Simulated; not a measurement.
# SnSe: a one-atom displacement scan

The task, for SnSe: measure how stiffly atom 1 (Sn) is held.

The COD entry's cell or inner coordinates are ideal or old and differ from later refinements, so a difference from it is no clean test against experiment.

Computed with an electronic-structure code (DFT PBE, scalar-relativistic, plane waves, PAW, unless a step's input says otherwise).

## (1) Starting point

It takes space group Pnma (No. 62, orthorhombic). The conventional cell has a = 11.794 Å, b = 4.207 Å, c = 4.567 Å, α = 90.00°, β = 90.00°, γ = 90.00°. Around Sn (site symmetry m) lie 3 Se at 2.79 to 2.82 Å. Around Se (site symmetry m) lie 3 Sn at 2.79 to 2.82 Å.

As a file:

```
CELL_PARAMETERS angstrom
11.79417 0.00000 0.00000
0.00000 4.20701 0.00000
0.00000 0.00000 4.56710
ATOMIC_POSITIONS crystal
Sn 0.12148 0.25000 0.11646
Sn 0.87852 0.75000 0.88354
Sn 0.37852 0.75000 0.61646
Sn 0.62148 0.25000 0.38354
Se 0.85488 0.25000 0.47633
Se 0.14512 0.75000 0.52367
Se 0.64512 0.75000 0.97633
Se 0.35488 0.25000 0.02367
```

It is the result of an earlier relaxation at this level (volume 28.33 Å³/atom; gap on the mesh: 0.64 eV).

## (2) The reference cell

The reference gives a free energy of -45976.6760 eV, pressure 0.00 GPa, largest force 0.001 eV/Å and gap on the mesh 0.64 eV. It was computed beforehand with the settings of the runs below.

## (3) Next: a one-atom displacement scan

Atom 1 (Sn) is moved by x along the Cartesian unit vector (0.988, 0.000, -0.152); the cell and all other atoms stay fixed. Forces below are components along that vector, summed over the moved atoms. In a periodic cell its images move with it.

## (4) At x = -0.600 Å

The input, input.yaml:

```yaml
crystal:
  lattice:
    - [11.7941653613, 0.0, 0.0]
    - [0.0, 4.207005408, 0.0]
    - [0.0, 0.0, 4.5671013721]
  atoms:
    - { symbol: Sn, position: [0.071196791, 0.25, 0.1364553235] }
    - { symbol: Sn, position: [0.8785230152, 0.75, 0.8835354586] }
    - { symbol: Sn, position: [0.3785230152, 0.75, 0.6164645414] }
    - { symbol: Sn, position: [0.6214769848, 0.25, 0.3835354586] }
    - { symbol: Se, position: [0.8548816258, 0.25, 0.4763342523] }
    - { symbol: Se, position: [0.1451183742, 0.75, 0.5236657477] }
    - { symbol: Se, position: [0.6451183742, 0.75, 0.9763342523] }
    - { symbol: Se, position: [0.3548816258, 0.25, 0.0236657477] }
basis:
  ecutwfc: 420
kpoints:
  mp_grid: { grid: [4, 6, 6] }
hamiltonian:
  xc: pbe
scf:
  occupations: { method: gaussian, width: 0.05 }
output:
  forces: true
  stress: true
  eigenvalues: true
  write_density: true
  write_potential: true
  elf: true
  volumetric_format: npy
```

Launch:

```sh
> dft run input.yaml --threads 2 --pin off --max-ram 5120MiB --backend cpu --events-out ev --progress --plain --runs-dir out
```

Output:

```text
Warning: RAYON_NUM_THREADS=2 ignored (pool sized by the plan → 2); use --threads N
Engine: dft, aarch64-unknown-linux-gnu
Pseudopotentials: kind: paw
Pseudopotential: Sn, paw, valence charge 14, recommended cutoff 420 eV (normal), Sn.paw
Pseudopotential: Se, paw, valence charge 16, recommended cutoff 420 eV (normal), Se.paw
Functional definition: PBE
  parameter kappa = 0.804
  parameter beta = 0.06672455060314922
  exchange = pbe_x(kappa = kappa, mu = beta*pi^2/3)
  correlation = pbe_c(beta = beta)
Crystal: 8 atoms, lattice volume = 226.611 Å³
Basis set: ecut = 420 eV, 4399 PW (Γ), exchange–correlation on 160×60×64 points (8 copies of the dense FFT grid, shifted against one another)
Bands: 72, of which v1, the nominal top of the filled ones, is band 60 counted from 1 (59 counted from 0)
Symmetry: 2 space group operations
Space group: Pm (ITA 6), of the structure as read, at distance tolerance 6.1e-5 Å
k-points: 56 of 144 (time reversal used)
Non-local potential: Sn, projectors of the file, l = 0: 2, l = 1: 2, l = 2: 2, l = 3: 2
Non-local potential: Se, projectors of the file, l = 0: 2, l = 1: 2, l = 2: 3, l = 3: 1
PAW form: soft (Blöchl's): semilocal exchange-correlation on the pseudo side does not see the compensation charge
PAW one-centre angular grid: Sn, 590 points (default); XC on 64 Gauss nodes
PAW one-centre angular grid: Se, 590 points (default); XC on 64 Gauss nodes
Initial density: superposition of atomic densities (neutral atoms: chi_scale 0, normalization atom), corrected by the library's trained network
Initial wavefunctions: pseudopotential atomic-orbital guess
Functional: x = pbe(κ = 0.804, μ = 0.2195149727645171), c = pbe(β = 0.06672455060314922)
SCF iter   1: F=—  HF=-45976.262320 eV  |F-HF|=—  |Δ(HF+E_count)|=         —  Δρ=1.78e-3  dr2=2.43e-2  ethr=1.77e-3  ⟨swp⟩=6.5  Hψ=15109  notcnv=0  defer=12
preconditioner: auto → Resta (q_TF=auto, 2.454 Å⁻¹)  ε∞=2.8  [insulator: Δε(μ)=0.144 eV  Ē_g=16.550 eV  σ=0.050 eV  W_gap=0.96  n_scr=56 (ndim 8)  ℏωp=22.1 eV  f_vac=0.007  D(μ)=0.07/eV (n_scr^D=0)  ε∞_Penn≈2.8]
SCF iter   2: F=—  HF=-45976.257208 eV  |F-HF|=—  |Δ(HF+E_count)|=   5.11e-3  Δρ=9.56e-4  dr2=3.64e-3  ethr=2.02e-5  ⟨swp⟩=2.9  Hψ=6934  notcnv=0  defer=121
SCF iter   3: F=—  HF=-45976.256953 eV  |F-HF|=—  |Δ(HF+E_count)|=   2.56e-4  Δρ=3.49e-4  dr2=5.65e-4  ethr=3.03e-6  ⟨swp⟩=2.7  Hψ=6071  notcnv=0  defer=121
SCF iter   4: F=—  HF=-45976.256947 eV  |F-HF|=—  |Δ(HF+E_count)|=   5.85e-6  Δρ=1.15e-4  dr2=3.09e-5  ethr=4.71e-7  ⟨swp⟩=2.0  Hψ=5253  notcnv=0  defer=121
SCF iter   5: F=—  HF=-45976.257031 eV  |F-HF|=—  |Δ(HF+E_count)|=   8.44e-5  Δρ=3.31e-5  dr2=2.93e-6  ethr=2.58e-8  ⟨swp⟩=2.0  Hψ=6475  notcnv=0  defer=121
SCF iter   6: F=—  HF=-45976.257031 eV  |F-HF|=—  |Δ(HF+E_count)|=   4.06e-8  Δρ=1.18e-5  dr2=4.11e-7  ethr=2.44e-9  ⟨swp⟩=2.0  Hψ=6475  notcnv=0  defer=121
SCF iter   7: F=-45976.257031 eV  HF=-45976.257031 eV  |F-HF|=4.29e-9  |Δ(HF+E_count)|=   2.52e-7  Δρ=2.53e-6  dr2=1.99e-8  ethr=8.33e-11  ⟨swp⟩=14.3  Hψ=32098  notcnv=0
SCF 1 converged in 7 iterations: F = -45976.257031 eV  dr2 = 1.99e-8
SCF converged after 7 iterations
Free energy (F): -45976.257031 eV
Harris-Foulkes:  -45976.257031 eV  (|F-HF|=4.29e-9)
Internal energy: -45976.256595 eV  (E = F + TS)
E sigma→0 (E₀):  -45976.256813 eV
Entropy (-TS):   -0.000436 eV (-0.055 meV/atom)
Fermi energy:    8.481005 eV
--- Per-component energies (eV) ---
  E_band       = -1973.111971
  E_kinetic    = 1211.067599
  E_local      = -13734.219498  (includes V_loc(G=0)·N_el)
  E_nonlocal   = -2513.699400
  E_hartree    = 7184.127846
  E_xc         = -1947.288798
  E_vxc        = -775.692652  (∫ρ·V_xc dr)
  E_paw        = -24180.234773  (= ΣΔE_a)
  E_vpaw       = -528.819642  (= ΣTr[D̂ρ^β])
  E_aug_tail   = -0.002351  (compensation charges beyond the density's cutoff)
  E_ewald      = -11996.007218
  E_smearing   = -0.000436  (= −TS)
  E_closure    = 0.000000  (closes the sum)
  Σ components = -45976.257031   (vs F -45976.257031, Δ=0.00e0)
--- Forces (eV/Å), atoms counted from 1 ---
  atom   1  Sn     1.27312547     0.00000000     0.40540878
  atom   2  Sn    -0.28068212     0.00000000    -0.11969010
  atom   3  Sn     0.00437721     0.00000000     0.19874048
  atom   4  Sn    -0.60464214     0.00000000    -0.11049946
  atom   5  Se     0.18038273     0.00000000     0.17159658
  atom   6  Se    -0.59932499     0.00000000    -0.25214964
  atom   7  Se     0.24889254     0.00000000    -0.07008690
  atom   8  Se    -0.22211838     0.00000000    -0.22329568
  max |Σ_I F_I| component: 2.41e-5 eV/Å
--- Stress (GPa, compression-positive) ---
       -0.283138       0.000000      -0.325094
        0.000000      -0.852241       0.000000
       -0.325094       0.000000      -0.728258
  P = ⅓ Tr σ = -0.6212 GPa (-6.212 kbar)
--- Band table (eV; the first three rows and the last of 56) ---
  k-point 0: bands = ["-39.5905", "-39.5887", "-39.5795", "-39.5780", "-39.5769", "-39.2871", "-39.2869", "-39.2682", "-39.2597", "-39.2549", "-39.0218", "-39.0211", "-38.9846", "-38.9716", "-38.9628", "-38.5713", "-38.5697", "-38.5289", "-38.5219", "-38.5114", "-13.5046", "-13.5001", "-13.4682", "-13.4607", "-13.4410", "-13.3346", "-13.3149", "-13.3037", "-13.2795", "-13.2761", "-13.2677", "-13.2608", "-13.2531", "-13.2390", "-13.2331", "-12.8378", "-12.8118", "-12.8032", "-12.7772", "-12.7728", "-5.6101", "-4.6432", "-4.5442", "-3.7105", "0.7275", "1.9874", "2.5433", "2.8522", "4.0898", "4.7809", "4.8387", "5.4593", "5.6419", "5.9071", "5.9819", "6.3663", "6.8926", "7.0514", "7.2396", "7.9092", "9.0210", "10.4973", "10.8024", "11.0358", "11.0490", "11.5880", "12.1183", "12.3139", "12.5764", "12.8164", "13.4593", "13.7137"]
  k-point 1: bands = ["-39.5905", "-39.5887", "-39.5795", "-39.5780", "-39.5769", "-39.2871", "-39.2869", "-39.2682", "-39.2597", "-39.2549", "-39.0218", "-39.0211", "-38.9846", "-38.9716", "-38.9628", "-38.5713", "-38.5697", "-38.5289", "-38.5219", "-38.5114", "-13.5040", "-13.5010", "-13.4682", "-13.4591", "-13.4411", "-13.3352", "-13.3150", "-13.3030", "-13.2795", "-13.2757", "-13.2679", "-13.2612", "-13.2517", "-13.2393", "-13.2332", "-12.8376", "-12.8121", "-12.8022", "-12.7776", "-12.7727", "-5.5140", "-4.6016", "-4.5023", "-3.7055", "0.4140", "1.7909", "2.0625", "2.6639", "4.0544", "4.9198", "4.9962", "5.7907", "6.0120", "6.0916", "6.1003", "6.6109", "6.9440", "6.9760", "7.5755", "7.8716", "9.0877", "9.8409", "10.4792", "10.7344", "11.0293", "11.6021", "11.7858", "12.2061", "12.3149", "12.4584", "13.1960", "13.2824"]
  k-point 2: bands = ["-39.5905", "-39.5886", "-39.5795", "-39.5780", "-39.5769", "-39.2871", "-39.2869", "-39.2682", "-39.2597", "-39.2549", "-39.0218", "-39.0211", "-38.9846", "-38.9716", "-38.9628", "-38.5713", "-38.5696", "-38.5289", "-38.5219", "-38.5114", "-13.5029", "-13.5028", "-13.4681", "-13.4557", "-13.4414", "-13.3365", "-13.3152", "-13.3016", "-13.2794", "-13.2749", "-13.2685", "-13.2622", "-13.2489", "-13.2399", "-13.2334", "-12.8374", "-12.8127", "-12.8002", "-12.7785", "-12.7722", "-5.2711", "-4.6100", "-4.3457", "-3.7148", "-0.0533", "0.9561", "1.7995", "2.2727", "4.0493", "5.1754", "5.4148", "6.1839", "6.2256", "6.4005", "6.5845", "7.0139", "7.0494", "7.3600", "7.7498", "8.2756", "8.9005", "9.5752", "9.5975", "9.7793", "10.3363", "10.7133", "11.0916", "11.6597", "11.9484", "12.2946", "12.9350", "13.4129"]
  k-point 55: bands = ["-39.5905", "-39.5885", "-39.5795", "-39.5780", "-39.5769", "-39.2870", "-39.2869", "-39.2682", "-39.2597", "-39.2549", "-39.0217", "-39.0211", "-38.9845", "-38.9717", "-38.9627", "-38.5713", "-38.5695", "-38.5289", "-38.5219", "-38.5114", "-13.5187", "-13.4859", "-13.4652", "-13.4528", "-13.4409", "-13.3285", "-13.3211", "-13.2958", "-13.2896", "-13.2745", "-13.2676", "-13.2669", "-13.2479", "-13.2462", "-13.2262", "-12.8273", "-12.8215", "-12.7979", "-12.7898", "-12.7629", "-4.7171", "-4.3175", "-3.9604", "-3.3994", "1.1545", "1.2836", "1.4400", "1.8915", "3.4957", "3.5846", "4.1266", "4.1962", "4.5377", "4.6675", "4.8361", "5.2905", "6.4145", "6.5650", "6.8993", "7.1585", "10.0825", "10.2081", "10.2828", "10.5936", "12.3067", "12.3926", "12.6451", "13.1321", "14.0191", "14.1426", "14.3377", "14.5581"]
```

Run time: 67 s. Hardware: 2 threads of Arm Neoverse V1, shared host; peak memory 0.88 GiB.

Density in a lattice plane of the grid's cell (edges 11.79 and 4.57 Å, at 0.250 of the third edge), which holds Sn and Se.

Values in e/Å³, 6 rows by 12 columns:
```
 0.09  0.14  0.05  0.12  0.71  0.36  0.04  0.03  0.04  0.03  0.09  0.08
 0.04  0.04  0.03  0.03  0.10  0.08  0.05  0.16  0.14  0.13  0.70  0.36
 0.09  0.07  0.05  0.02  0.04  0.04  0.11  2.18  1.66  0.37 19.48  1.32
 0.24  0.76  0.11  0.05  0.14  0.10  0.13  5.04  3.69  0.27  1.80  0.61
 0.93 12.56  0.28  0.18  1.80  0.59  0.09  0.33  0.29  0.07  0.14  0.13
 0.44  2.63  0.18  0.28 21.61  1.59  0.07  0.05  0.06  0.03  0.04  0.06
```
Columns run along the first of these edges and rows up along the second, over one cell in 12 and 6 even steps from the bottom left corner. Atoms in the plane (fractional): Sn at (0.07, 0.14), Sn at (0.62, 0.38), Se at (0.85, 0.48), Se at (0.35, 0.02).

ELF in the same plane.

Values, 6 rows by 12 columns:
```
0.28 0.45 0.12 0.49 0.74 0.69 0.10 0.04 0.04 0.04 0.28 0.13
0.06 0.04 0.03 0.05 0.30 0.17 0.09 0.49 0.33 0.36 0.75 0.68
0.19 0.13 0.07 0.02 0.04 0.04 0.40 0.28 0.29 0.64 0.30 0.78
0.24 0.30 0.20 0.11 0.55 0.34 0.31 0.11 0.15 0.51 0.77 0.80
0.34 0.00 0.27 0.64 0.78 0.82 0.17 0.29 0.24 0.13 0.52 0.26
0.42 0.22 0.30 0.76 0.30 0.78 0.28 0.07 0.09 0.03 0.04 0.09
```
Columns run along the first of these edges and rows up along the second, over one cell in 12 and 6 even steps from the bottom left corner. Atoms in the plane (fractional): Sn at (0.07, 0.14), Sn at (0.62, 0.38), Se at (0.85, 0.48), Se at (0.35, 0.02).

Both are smooth fields of the valence electrons: close to the nuclei they are not physical.

Maxima of ELF outside the ion cores: 0.85 beside Se, off the lines to its neighbours, 0.9 Å from Se; 0.82 in the shell around Se, 0.8 Å from Se; 0.62 beside Sn, off the lines to its neighbours, 1.4 Å from Sn.

[end of part 1 of 2]
